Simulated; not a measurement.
**InSe (InSe, deposited cell): relaxing the atoms and phonons**

The task, for InSe (InSe, deposited cell): 2 runs in a chain (relaxing the atoms and phonons).

Method: DFT r2SCAN, scalar-relativistic, plane waves, PAW.

## 1. Starting point

The structure is hexagonal, space group P6_3/mmc (No. 194). The conventional cell has a = 4.050 Å, b = 4.050 Å, c = 16.930 Å, α = 90.00°, β = 90.00°, γ = 120.00°. Around In (site symmetry 3m) lie 3 Se at 2.52 Å. Se (site symmetry 3m) is surrounded by 3 In at 2.52 Å.

Structure file:

```
CELL_PARAMETERS angstrom
4.05000 0.00000 0.00000
-2.02500 3.50740 0.00000
0.00000 0.00000 16.93000
ATOMIC_POSITIONS crystal
In 0.33333 0.66667 0.15700
In 0.66667 0.33333 0.65700
In 0.33333 0.66667 0.34300
In 0.66667 0.33333 0.84300
Se 0.33333 0.66667 0.60200
Se 0.66667 0.33333 0.10200
Se 0.33333 0.66667 0.89800
Se 0.66667 0.33333 0.39800
```

The structure rests on an entry of the Crystallography Open Database; cell or positions may have been set otherwise for this series.

## 2. Relaxing the atoms: InSe (InSe, deposited cell), no spin

input.yaml reads:

```yaml
crystal:
  lattice:
    - [4.05, 0.0, 0.0]
    - [-2.025, 3.5074028853, 0.0]
    - [0.0, 0.0, 16.93]
  atoms:
    - { symbol: In, position: [0.3333333333, 0.6666666667, 0.157] }
    - { symbol: In, position: [0.6666666667, 0.3333333333, 0.657] }
    - { symbol: In, position: [0.3333333333, 0.6666666667, 0.343] }
    - { symbol: In, position: [0.6666666667, 0.3333333333, 0.843] }
    - { symbol: Se, position: [0.3333333333, 0.6666666667, 0.602] }
    - { symbol: Se, position: [0.6666666667, 0.3333333333, 0.102] }
    - { symbol: Se, position: [0.3333333333, 0.6666666667, 0.898] }
    - { symbol: Se, position: [0.6666666667, 0.3333333333, 0.398] }
scf:
  occupations: { method: fixed }
output:
  forces: true
  stress: true
  eigenvalues: true
  write_density: true
  write_potential: true
  elf: true
  volumetric_format: npy
hamiltonian:
  xc: r2scan
basis:
  ecutwfc: 440
kpoints:
  mp_grid: { grid: [10, 10, 3] }
relax:
  f_tol: 0.001
  max_steps: 60
```

Run with:

```
dft run input.yaml --threads 8 --pin off --max-ram 28672MiB --backend cpu --events-out ev --progress --plain --runs-dir out
```

Standard output:

```text
Warning: basis.ecutwfc = 440 eV is below the records' recommended 500 eV, and the density's cutoff is lower with it unless basis.ecutrho_ratio is high enough to keep the records' density cutoff: compare with a run at a higher cutoff
Warning: output.stress: scf.convergence.dr2_threshold = 1e-9 eV (the default of a walk held to its f_tol) is looser than the 8e-10 eV advised for a printed stress (1e-10 eV for each atom of the cell: 8). What an SCF threshold leaves in a stress goes as its square root, and in the free energy as the threshold itself, and one threshold admits the most on a small cell: of the crystals measured, under no hybrid functional and no lock of the moments, on runs that ended without the residual-converged pass, on stresses that held no estimate of that error, the worst erred by over 100 MPa in a component at 1e-7 eV an atom and by under 5 at 1e-10. Every solve of this run answers to scf.convergence.dr2_threshold, and the tensor of one is reported: a single SCF on the reported geometry and on this run's grids (its basis.xc_grid and basis.ecutrho_ratio typed), with scf.convergence.dr2_threshold at 8e-10 eV or tighter, prints it and tightens no other solve. Else set scf.convergence.dr2_threshold to 8e-10 eV or tighter. The threshold is an SCF's pass mark: one that does not reach it within its budget of iterations ends unconverged, or closes short of it on a stop that the run arms, and scf.convergence.dr2_threshold's page says what that costs each kind of run
Warning: RAYON_NUM_THREADS=8 ignored (pool sized by the plan → 8); use --threads N
Engine: dft, x86_64-unknown-linux-gnu
Pseudopotentials: kind: paw
Pseudopotential: In, paw, valence charge 13, recommended cutoff 500 eV (meta_gga), In.paw
Pseudopotential: Se, paw, valence charge 16, recommended cutoff 500 eV (meta_gga), Se.paw
Functional definition: r2SCAN
  parameter k0 = 0.174
  parameter k1 = 0.065
  parameter a1 = 4.9479
  exchange = r2scan_x(k0 = k0, k1 = k1, a1 = a1)
  correlation = r2scan_c
Crystal: 8 atoms, lattice volume = 240.490 Å³
Basis set: ecut = 440 eV, 4929 PW (Γ), exchange–correlation on 120×120×480 points (64 copies of the dense FFT grid, shifted against one another)
Bands: 70, of which v1, the nominal top of the filled ones, is band 58 counted from 1 (57 counted from 0)
Symmetry: 24 space group operations
Space group: P63/mmc (ITA 194), of the structure as read, at distance tolerance 6.2e-5 Å
k-points: 28 of 300
Non-local potential: In, projectors of the file, l = 0: 2, l = 1: 2, l = 2: 2, l = 3: 2
Non-local potential: Se, projectors of the file, l = 0: 2, l = 1: 2, l = 2: 3, l = 3: 1
PAW form: soft (Blöchl's): semilocal exchange-correlation on the pseudo side does not see the compensation charge
PAW frozen core: In, regenerated for the run's functional (the file was generated under x = pbe(κ = 0.804, μ = 0.2195149727645171), c = pbe(β = 0.06672455060314922))
PAW frozen core: Se, regenerated for the run's functional (the file was generated under x = pbe(κ = 0.804, μ = 0.2195149727645171), c = pbe(β = 0.06672455060314922))
PAW one-centre angular grid: In, 590 points (default); XC on 289 of its mesh's 2783 points in the sphere
PAW one-centre angular grid: Se, 590 points (default); XC on 160 Gauss nodes
Initial density: superposition of atomic densities (neutral atoms: chi_scale 0, normalization atom), corrected by the library's trained network
Initial wavefunctions: pseudopotential atomic-orbital guess
Functional: x = r2scan, c = r2scan; τ floored in thin density (d = 2e-4 eV/Å³)
SCF iter   1: F=—  HF=-44363.479021 eV  |F-HF|=—  |Δ(HF+E_count)|=         —  Δρ=6.09e-3  dr2=6.58e-2  dr2_τ=4.42e-2  ethr=1.77e-3  ⟨swp⟩=5.0  Hψ=6685  notcnv=0  defer=251
preconditioner: auto → Resta (q_TF=auto, 2.416 Å⁻¹)  ε∞=2.9  [insulator: Δε(μ)=0.003 eV  Ē_g=15.035 eV  n_scr=66 (ndim 8)  ℏωp=20.9 eV  f_vac=0.139  ε∞_Penn≈2.9]
SCF iter   2: F=—  HF=-44363.526348 eV  |F-HF|=—  |Δ(HF+E_count)|=   4.73e-2  Δρ=2.78e-3  dr2=1.40e-2  dr2_τ=3.38e-4  ethr=5.67e-5  ⟨swp⟩=2.5  Hψ=3406  notcnv=0  defer=280
SCF iter   3: F=—  HF=-44363.526829 eV  |F-HF|=—  |Δ(HF+E_count)|=   4.82e-4  Δρ=7.39e-4  dr2=1.47e-3  dr2_τ=3.27e-5  ethr=1.20e-5  ⟨swp⟩=3.0  Hψ=2864  notcnv=0  defer=280
SCF iter   4: F=—  HF=-44363.527018 eV  |F-HF|=—  |Δ(HF+E_count)|=   1.89e-4  Δρ=1.55e-4  dr2=8.70e-5  dr2_τ=2.06e-6  ethr=1.27e-6  ⟨swp⟩=2.2  Hψ=2703  notcnv=0  defer=280
SCF iter   5: F=—  HF=-44363.527083 eV  |F-HF|=—  |Δ(HF+E_count)|=   6.49e-5  Δρ=4.76e-5  dr2=1.05e-5  dr2_τ=4.58e-7  ethr=7.50e-8  ⟨swp⟩=2.5  Hψ=3297  notcnv=0  defer=220
SCF iter   6: F=—  HF=-44363.527085 eV  |F-HF|=—  |Δ(HF+E_count)|=   1.46e-6  Δρ=1.77e-5  dr2=1.23e-6  dr2_τ=4.19e-8  ethr=9.02e-9  ⟨swp⟩=2.0  Hψ=3367  notcnv=0  defer=221
SCF iter   7: F=—  HF=-44363.527085 eV  |F-HF|=—  |Δ(HF+E_count)|=   2.15e-7  Δρ=5.74e-6  dr2=1.02e-7  dr2_τ=4.31e-9  ethr=1.06e-9  ⟨swp⟩=2.0  Hψ=3367  notcnv=0  defer=223
SCF iter   8: F=-44363.527085 eV  HF=-44363.527085 eV  |F-HF|=4.00e-9  |Δ(HF+E_count)|=   9.08e-8  Δρ=1.37e-6  dr2=4.43e-9  dr2_τ=6.89e-10  ethr=8.62e-11  ⟨swp⟩=15.3  Hψ=14572  notcnv=0
SCF 1 converged in 8 iterations: F = -44363.527085 eV  dr2 = 4.43e-9
relax step   1: F+E_penalty+E_count = -44363.52708490 eV  Δ(F+E_penalty+E_count) = +0.000e0 eV  max|allowed force component| = 2.877e0 eV/Å  Δτ_max = 0.0000 Å  (8 SCF iters, dr2 threshold 1.00e-7 eV, accepted)
Initial density: handed on by an earlier stage of this run
Initial wavefunctions: those handed on with the density
iter 1 solved again at ethr=6.54e-4 eV; its pass at ethr=3.10e-3 eV (dr2=7.58e-1 eV) is discarded
SCF iter   1: F=—  HF=-44364.177590 eV  |F-HF|=—  |Δ(HF+E_count)|=         —  Δρ=1.87e-2  dr2=7.61e-1  dr2_τ=3.59e0  ethr=6.54e-4  ⟨swp⟩=1.0  Hψ=7555  notcnv=0  defer=199
preconditioner: auto → Resta (q_TF=auto, 2.416 Å⁻¹)  ε∞=3.0  [insulator: Δε(μ)=0.706 eV  Ē_g=14.804 eV  n_scr=66 (ndim 8)  ℏωp=20.9 eV  f_vac=0.113  ε∞_Penn≈3.0]
SCF iter   2: F=—  HF=-44365.184440 eV  |F-HF|=—  |Δ(HF+E_count)|=    1.01e0  Δρ=6.39e-3  dr2=6.06e-2  dr2_τ=7.63e-3  ethr=6.54e-4  ⟨swp⟩=3.0  Hψ=3033  notcnv=0  defer=266
SCF iter   3: F=—  HF=-44365.192642 eV  |F-HF|=—  |Δ(HF+E_count)|=   8.20e-3  Δρ=2.74e-3  dr2=1.51e-2  dr2_τ=4.88e-4  ethr=5.23e-5  ⟨swp⟩=2.3  Hψ=2642  notcnv=0  defer=279
SCF iter   4: F=—  HF=-44365.197793 eV  |F-HF|=—  |Δ(HF+E_count)|=   5.15e-3  Δρ=4.38e-4  dr2=7.16e-4  dr2_τ=1.24e-5  ethr=1.30e-5  ⟨swp⟩=2.5  Hψ=2337  notcnv=0  defer=280
SCF iter   5: F=—  HF=-44365.197951 eV  |F-HF|=—  |Δ(HF+E_count)|=   1.58e-4  Δρ=1.23e-4  dr2=9.61e-5  dr2_τ=3.49e-6  ethr=6.17e-7  ⟨swp⟩=2.0  Hψ=2828  notcnv=0  defer=280
SCF iter   6: F=-44365.197947 eV  HF=-44365.197954 eV  |F-HF|=6.10e-6  |Δ(HF+E_count)|=   2.82e-6  Δρ=4.92e-5  dr2=7.70e-6  dr2_τ=5.85e-7  ethr=8.29e-8  ⟨swp⟩=17.8  Hψ=22313  notcnv=0
SCF 2 converged in 6 iterations: F = -44365.197947 eV  dr2 = 7.70e-6
relax step   2: F+E_penalty+E_count = -44365.19794744 eV  Δ(F+E_penalty+E_count) = -1.671e0 eV  max|allowed force component| = 2.125e-1 eV/Å  Δτ_max = 0.1947 Å  (6 SCF iters, dr2 threshold 1.00e-4 eV, accepted)
SCF iter   1: F=—  HF=-44365.193169 eV  |F-HF|=—  |Δ(HF+E_count)|=         —  Δρ=4.19e-3  dr2=4.06e-2  dr2_τ=6.75e-2  ethr=5.67e-4  ⟨swp⟩=4.0  Hψ=3589  notcnv=0  defer=279
preconditioner: auto → Resta (q_TF=auto, 2.416 Å⁻¹)  ε∞=3.0  [insulator: Δε(μ)=0.688 eV  Ē_g=14.645 eV  n_scr=66 (ndim 8)  ℏωp=20.9 eV  f_vac=0.098  ε∞_Penn≈3.0]
SCF iter   2: F=—  HF=-44365.211542 eV  |F-HF|=—  |Δ(HF+E_count)|=   1.84e-2  Δρ=1.86e-3  dr2=5.26e-3  dr2_τ=1.56e-4  ethr=3.50e-5  ⟨swp⟩=3.9  Hψ=3760  notcnv=0  defer=280
SCF iter   3: F=—  HF=-44365.212045 eV  |F-HF|=—  |Δ(HF+E_count)|=   5.03e-4  Δρ=4.61e-4  dr2=3.62e-4  dr2_τ=2.95e-5  ethr=4.54e-6  ⟨swp⟩=2.0  Hψ=3204  notcnv=0  defer=280
SCF iter   4: F=—  HF=-44365.212421 eV  |F-HF|=—  |Δ(HF+E_count)|=   3.77e-4  Δρ=1.43e-4  dr2=6.06e-5  dr2_τ=1.60e-6  ethr=3.12e-7  ⟨swp⟩=2.0  Hψ=3428  notcnv=0  defer=280
SCF iter   5: F=—  HF=-44365.212448 eV  |F-HF|=—  |Δ(HF+E_count)|=   2.66e-5  Δρ=4.49e-5  dr2=9.66e-6  dr2_τ=5.76e-7  ethr=5.22e-8  ⟨swp⟩=2.0  Hψ=3372  notcnv=0  defer=280
SCF iter   6: F=-44365.212448 eV  HF=-44365.212447 eV  |F-HF|=7.35e-7  |Δ(HF+E_count)|=   4.98e-7  Δρ=1.43e-5  dr2=6.67e-7  dr2_τ=3.29e-8  ethr=2.43e-9  ⟨swp⟩=15.2  Hψ=17253  notcnv=0
SCF 3 converged in 6 iterations: F = -44365.212448 eV  dr2 = 6.67e-7
relax step   3: F+E_penalty+E_count = -44365.21244810 eV  Δ(F+E_penalty+E_count) = -1.450e-2 eV  max|allowed force component| = 9.670e-2 eV/Å  Δτ_max = 0.0605 Å  (6 SCF iters, dr2 threshold 2.82e-6 eV, accepted)
[... 9 lines left out ...]
relax step   4: F+E_penalty+E_count = -44365.21561733 eV  Δ(F+E_penalty+E_count) = -3.169e-3 eV  max|allowed force component| = 2.847e-3 eV/Å  Δτ_max = 0.0185 Å  (6 SCF iters, dr2 threshold 5.84e-7 eV, accepted)
[... 6 lines left out ...]
relax step   5: F+E_penalty+E_count = -44365.21561734 eV  Δ(F+E_penalty+E_count) = -9.415e-9 eV  max|allowed force component| = 2.903e-3 eV/Å  Δτ_max = 0.0000 Å  (3 SCF iters, accepted)
SCF iter   1: F=—  HF=-44365.215581 eV  |F-HF|=—  |Δ(HF+E_count)|=         —  Δρ=4.42e-5  dr2=4.46e-6  dr2_τ=8.80e-6  ethr=3.83e-8  ⟨swp⟩=2.0  Hψ=3094  notcnv=0  defer=269
preconditioner: auto → Resta (q_TF=auto, 2.416 Å⁻¹)  ε∞=3.0  [insulator: Δε(μ)=0.756 eV  Ē_g=14.664 eV  n_scr=66 (ndim 8)  ℏωp=20.9 eV  f_vac=0.102  ε∞_Penn≈3.0]
SCF iter   2: F=—  HF=-44365.215621 eV  |F-HF|=—  |Δ(HF+E_count)|=   3.99e-5  Δρ=1.92e-5  dr2=5.33e-7  dr2_τ=2.22e-8  ethr=3.84e-9  ⟨swp⟩=2.0  Hψ=3326  notcnv=0  defer=212
SCF iter   3: F=—  HF=-44365.215621 eV  |F-HF|=—  |Δ(HF+E_count)|=   6.86e-8  Δρ=5.35e-6  dr2=4.33e-8  dr2_τ=3.71e-9  ethr=4.60e-10  ⟨swp⟩=2.0  Hψ=3148  notcnv=0  defer=212
SCF iter   4: F=—  HF=-44365.215621 eV  |F-HF|=—  |Δ(HF+E_count)|=   3.91e-8  Δρ=1.63e-6  dr2=8.15e-9  dr2_τ=2.34e-10  ethr=3.73e-11  ⟨swp⟩=2.0  Hψ=3372  notcnv=0  defer=212
SCF iter   5: F=-44365.215621 eV  HF=-44365.215621 eV  |F-HF|=1.75e-10  |Δ(HF+E_count)|=   3.42e-9  Δρ=5.49e-7  dr2=9.62e-10  dr2_τ=8.03e-11  ethr=1.00e-12  ⟨swp⟩=8.2  Hψ=11807  notcnv=0
SCF 6 converged in 5 iterations: F = -44365.215621 eV  dr2 = 9.62e-10
relax step   6: F+E_penalty+E_count = -44365.21562095 eV  Δ(F+E_penalty+E_count) = -3.615e-6 eV  max|allowed force component| = 1.077e-4 eV/Å  Δτ_max = 0.0006 Å  (5 SCF iters, accepted)
iter 1 solved again at ethr=1.00e-12 eV; its pass at ethr=3.10e-3 eV (dr2=9.83e-10 eV) is discarded
SCF iter   1: F=—  HF=-44365.215621 eV  |F-HF|=—  |Δ(HF+E_count)|=         —  Δρ=5.49e-7  dr2=9.62e-10  dr2_τ=8.03e-11  ethr=1.00e-12  ⟨swp⟩=2.6  Hψ=6644  notcnv=0
SCF iter   2: F=-44365.215621 eV  HF=-44365.215621 eV  |F-HF|=1.31e-10  |Δ(HF+E_count)|=  5.09e-11  Δρ=3.06e-7  dr2=2.54e-10  dr2_τ=7.10e-12  ethr=1.00e-12  ⟨swp⟩=6.0  Hψ=8903  notcnv=0
SCF 7 converged in 2 iterations: F = -44365.215621 eV  dr2 = 2.54e-10
SCF converged after 2 iterations
Free energy (F): -44365.215621 eV
Harris-Foulkes:  -44365.215621 eV  (|F-HF|=1.31e-10)
Internal energy: -44365.215621 eV  (E = F + TS)
E sigma→0 (E₀):  -44365.215621 eV
Fermi energy:    6.715793 eV
--- Per-component energies (eV) ---
  E_band       = -1947.761159
  E_kinetic    = 1444.506627
  E_local      = -16068.275985  (includes V_loc(G=0)·N_el)
  E_nonlocal   = -909.357944
  E_hartree    = 7404.202926
  E_xc         = -1195.252377
  E_vxc        = -847.405526  (∫ρ·V_xc dr)
  E_paw        = -24439.436963  (= ΣΔE_a)
  E_vpaw       = -425.993165  (= ΣTr[D̂ρ^β])
  E_aug_tail   = -0.002092  (compensation charges beyond the density's cutoff)
  E_vtau       = 50.360982  (kinetic-family band-sum trace: ∫τ·v_τ [+ j·A + Jᵃ·Aᵃ] dr)
  E_ewald      = -10598.402914
  E_core_change = -3.196898  (= ΣΔE_core)
  E_smearing   = -0.000000  (= −TS)
  E_closure    = -0.000000  (closes the sum)
  Σ components = -44365.215621   (vs F -44365.215621, Δ=0.00e0)
--- Forces (eV/Å), atoms counted from 1 ---
  atom   1  In    -0.00000000    -0.00000000     0.00010082
  atom   2  In     0.00000000     0.00000000     0.00010082
  atom   3  In     0.00000000    -0.00000000    -0.00010082
  atom   4  In     0.00000000     0.00000000    -0.00010082
  atom   5  Se    -0.00000000    -0.00000000    -0.00004199
  atom   6  Se    -0.00000000     0.00000000    -0.00004199
  atom   7  Se     0.00000000    -0.00000000     0.00004199
  atom   8  Se    -0.00000000     0.00000000     0.00004199
  max |Σ_I F_I| component: 4.63e-18 eV/Å
--- Stress (GPa, compression-positive) ---
        0.114585       0.000000       0.000000
        0.000000       0.114585       0.000000
        0.000000       0.000000       0.679380
  P = ⅓ Tr σ = 0.3029 GPa (3.029 kbar)
--- Band table (eV; the first three rows and the last of 28) ---
  k-point 0: bands = ["-41.5169", "-41.5169", "-41.5169", "-41.5169", "-41.5169", "-41.5169", "-41.5169", "-41.5169", "-41.4832", "-41.4832", "-41.4832", "-41.4832", "-41.4830", "-41.4830", "-41.4830", "-41.4830", "-41.4699", "-41.4699", "-41.4699", "-41.4699", "-8.6400", "-8.6396", "-8.4416", "-8.4416", "-8.4413", "-8.4413", "-8.3525", "-8.3525", "-8.3524", "-8.3524", "-8.3388", "-8.3388", "-8.3388", "-8.3388", "-8.1479", "-8.1479", "-8.1478", "-8.1478", "-8.1439", "-8.1380", "-7.2197", "-7.0618", "-7.0004", "-6.8334", "0.3551", "0.6669", "2.5292", "3.3776", "5.2085", "5.2085", "5.2879", "5.2879", "5.3156", "5.3652", "5.3652", "5.4484", "5.4484", "6.7158", "7.4720", "8.5809", "9.1470", "9.2148", "11.1817", "11.1817", "11.3021", "11.3021", "12.4915", "12.5097", "12.5097", "12.7441"]
  k-point 1: bands = ["-41.5169", "-41.5169", "-41.5169", "-41.5169", "-41.5169", "-41.5169", "-41.5169", "-41.5169", "-41.4832", "-41.4832", "-41.4832", "-41.4832", "-41.4830", "-41.4830", "-41.4830", "-41.4830", "-41.4699", "-41.4699", "-41.4699", "-41.4699", "-8.6399", "-8.6397", "-8.4415", "-8.4415", "-8.4413", "-8.4413", "-8.3525", "-8.3525", "-8.3524", "-8.3524", "-8.3388", "-8.3388", "-8.3388", "-8.3388", "-8.1479", "-8.1479", "-8.1478", "-8.1478", "-8.1425", "-8.1395", "-7.1955", "-7.1297", "-6.9301", "-6.8599", "0.4217", "0.5752", "2.7236", "3.1349", "5.2223", "5.2223", "5.2583", "5.2583", "5.3957", "5.3957", "5.4336", "5.4336", "5.6243", "6.2532", "7.8891", "8.3834", "9.1606", "9.1932", "11.2087", "11.2087", "11.2685", "11.2685", "12.5708", "12.5708", "12.6497", "12.6876"]
  k-point 2: bands = ["-41.5169", "-41.5169", "-41.5169", "-41.5169", "-41.5168", "-41.5168", "-41.5168", "-41.5168", "-41.4832", "-41.4832", "-41.4832", "-41.4832", "-41.4830", "-41.4830", "-41.4830", "-41.4830", "-41.4699", "-41.4699", "-41.4699", "-41.4699", "-8.6406", "-8.6404", "-8.4778", "-8.4742", "-8.4398", "-8.4395", "-8.4005", "-8.3957", "-8.3455", "-8.3453", "-8.3415", "-8.3415", "-8.3341", "-8.3340", "-8.1794", "-8.1764", "-8.1488", "-8.1486", "-8.0933", "-8.0929", "-7.1100", "-6.9612", "-6.8990", "-6.7402", "0.4231", "0.6965", "2.5725", "3.1941", "4.6099", "4.7594", "4.7613", "5.0450", "5.0758", "5.1687", "5.2497", "5.3489", "5.6130", "6.6332", "8.0881", "8.8756", "9.6042", "9.7003", "10.6769", "10.8707", "11.3047", "11.3976", "12.0228", "12.3804", "12.5919", "12.7431"]
  k-point 27: bands = ["-41.5167", "-41.5167", "-41.5167", "-41.5167", "-41.5167", "-41.5167", "-41.5167", "-41.5167", "-41.4832", "-41.4832", "-41.4832", "-41.4832", "-41.4831", "-41.4831", "-41.4830", "-41.4830", "-41.4698", "-41.4698", "-41.4698", "-41.4698", "-8.7634", "-8.7625", "-8.6661", "-8.6650", "-8.5722", "-8.5720", "-8.4564", "-8.4561", "-8.3423", "-8.3423", "-8.2979", "-8.2979", "-8.2901", "-8.2900", "-8.1900", "-8.1898", "-8.1756", "-8.1755", "-7.9769", "-7.9769", "-5.8198", "-5.8027", "-5.7392", "-5.7217", "0.3417", "0.3687", "1.1741", "1.2056", "2.6844", "2.7803", "3.0810", "3.2020", "3.8061", "4.0518", "4.3977", "4.5655", "4.9708", "5.1474", "8.7206", "8.9503", "9.3883", "9.5013", "10.3885", "10.5589", "11.3185", "11.7872", "12.6204", "12.6312", "13.4837", "13.7806"]
--- Relaxed structure (6 steps of the walk, 6 accepted, 0 SCFs on fresh bases) ---
  F+E_penalty+E_count = -44365.21562095 eV   max|allowed force component| = 1.077e-4 eV/Å
  atoms:
    - { symbol: In, position: [0.33333333333333337, 0.6666666666666667, 0.1676473453435503] }
    - { symbol: In, position: [0.6666666666666667, 0.33333333333333337, 0.6676473453435503] }
    - { symbol: In, position: [0.33333333333333337, 0.6666666666666667, 0.33235265465644975] }
    - { symbol: In, position: [0.6666666666666667, 0.33333333333333337, 0.8323526546564497] }
    - { symbol: Se, position: [0.33333333333333337, 0.6666666666666667, 0.5939359814149227] }
    - { symbol: Se, position: [0.6666666666666667, 0.33333333333333337, 0.09393598141492265] }
    - { symbol: Se, position: [0.33333333333333337, 0.6666666666666667, 0.9060640185850773] }
    - { symbol: Se, position: [0.6666666666666667, 0.33333333333333337, 0.4060640185850774] }
```

Run time: 16 s. Hardware: 8 threads of AMD EPYC 9R45 (Zen 5), shared host; peak memory 1.9 GiB.

Relaxation path:

```
step  energy from step 1 (eV/cell)  largest force component (eV/Å)
   1                        0.0000                          2.8770
   2                       -1.6709                          0.2125
   3                       -1.6854                          0.0967
   4                       -1.6885                          0.0028
   5                       -1.6885                          0.0029
   6                       -1.6885                          0.0001
```

Step 1 is the start. The cutoff lies under the recommended one, as the log warns, so pressures carry a basis error.

Density in a lattice plane of the grid's cell (edges 4.05 and 16.93 Å, at 0.333 of the third edge), which holds In and Se.

Values in e/Å³, 12 rows by 6 columns:
```
 0.19  0.28  0.19  0.10  0.09  0.10
 0.17  0.10  0.17  2.49 12.80  2.48
 0.06  0.02  0.06  0.21  0.35  0.21
 0.17  0.10  0.17  2.46 12.63  2.45
 0.19  0.28  0.19  0.10  0.09  0.10
 0.03  0.02  0.03  0.05  0.08  0.05
 0.19  0.06  0.19  1.96 32.73  1.95
 0.17  0.22  0.17  0.22  0.29  0.22
 0.06  0.09  0.06  0.03  0.01  0.03
 0.17  0.22  0.17  0.21  0.28  0.21
 0.19  0.06  0.19  1.98 32.82  1.96
 0.03  0.02  0.03  0.05  0.08  0.05
```
Columns run along the first of these edges and rows up along the second, over one cell in 6 and 12 even steps from the bottom left corner. Atoms in the plane (fractional): In at (0.67, 0.67), In at (0.67, 0.83), Se at (0.67, 0.09), Se at (0.67, 0.41).

ELF in the same plane.

Ten even steps from '0' (0.01) to '9' (0.85):
```
575000
787222
353202
202303
303767
202313
353202
787222
575000
000262
505999
717818
313888
232222
363000
232121
313888
717818
505999
000262
```
Columns run along the first of these edges and rows up along the second, over one cell in 6 and 20 even steps from the bottom left corner. Atoms in the plane (fractional): In at (0.67, 0.67), In at (0.67, 0.83), Se at (0.67, 0.09), Se at (0.67, 0.41).

Both are smooth fields of the valence electrons: close to the nuclei they are not physical.

Outside the cores ELF peaks at 0.88 beside Se, off the lines to its neighbours, 0.9 Å from Se; 0.81 on the Se–In line, 0.9 Å from Se; 0.62 between the atoms, 1.5 Å from In.

(Part 1 of 2 ends here.)
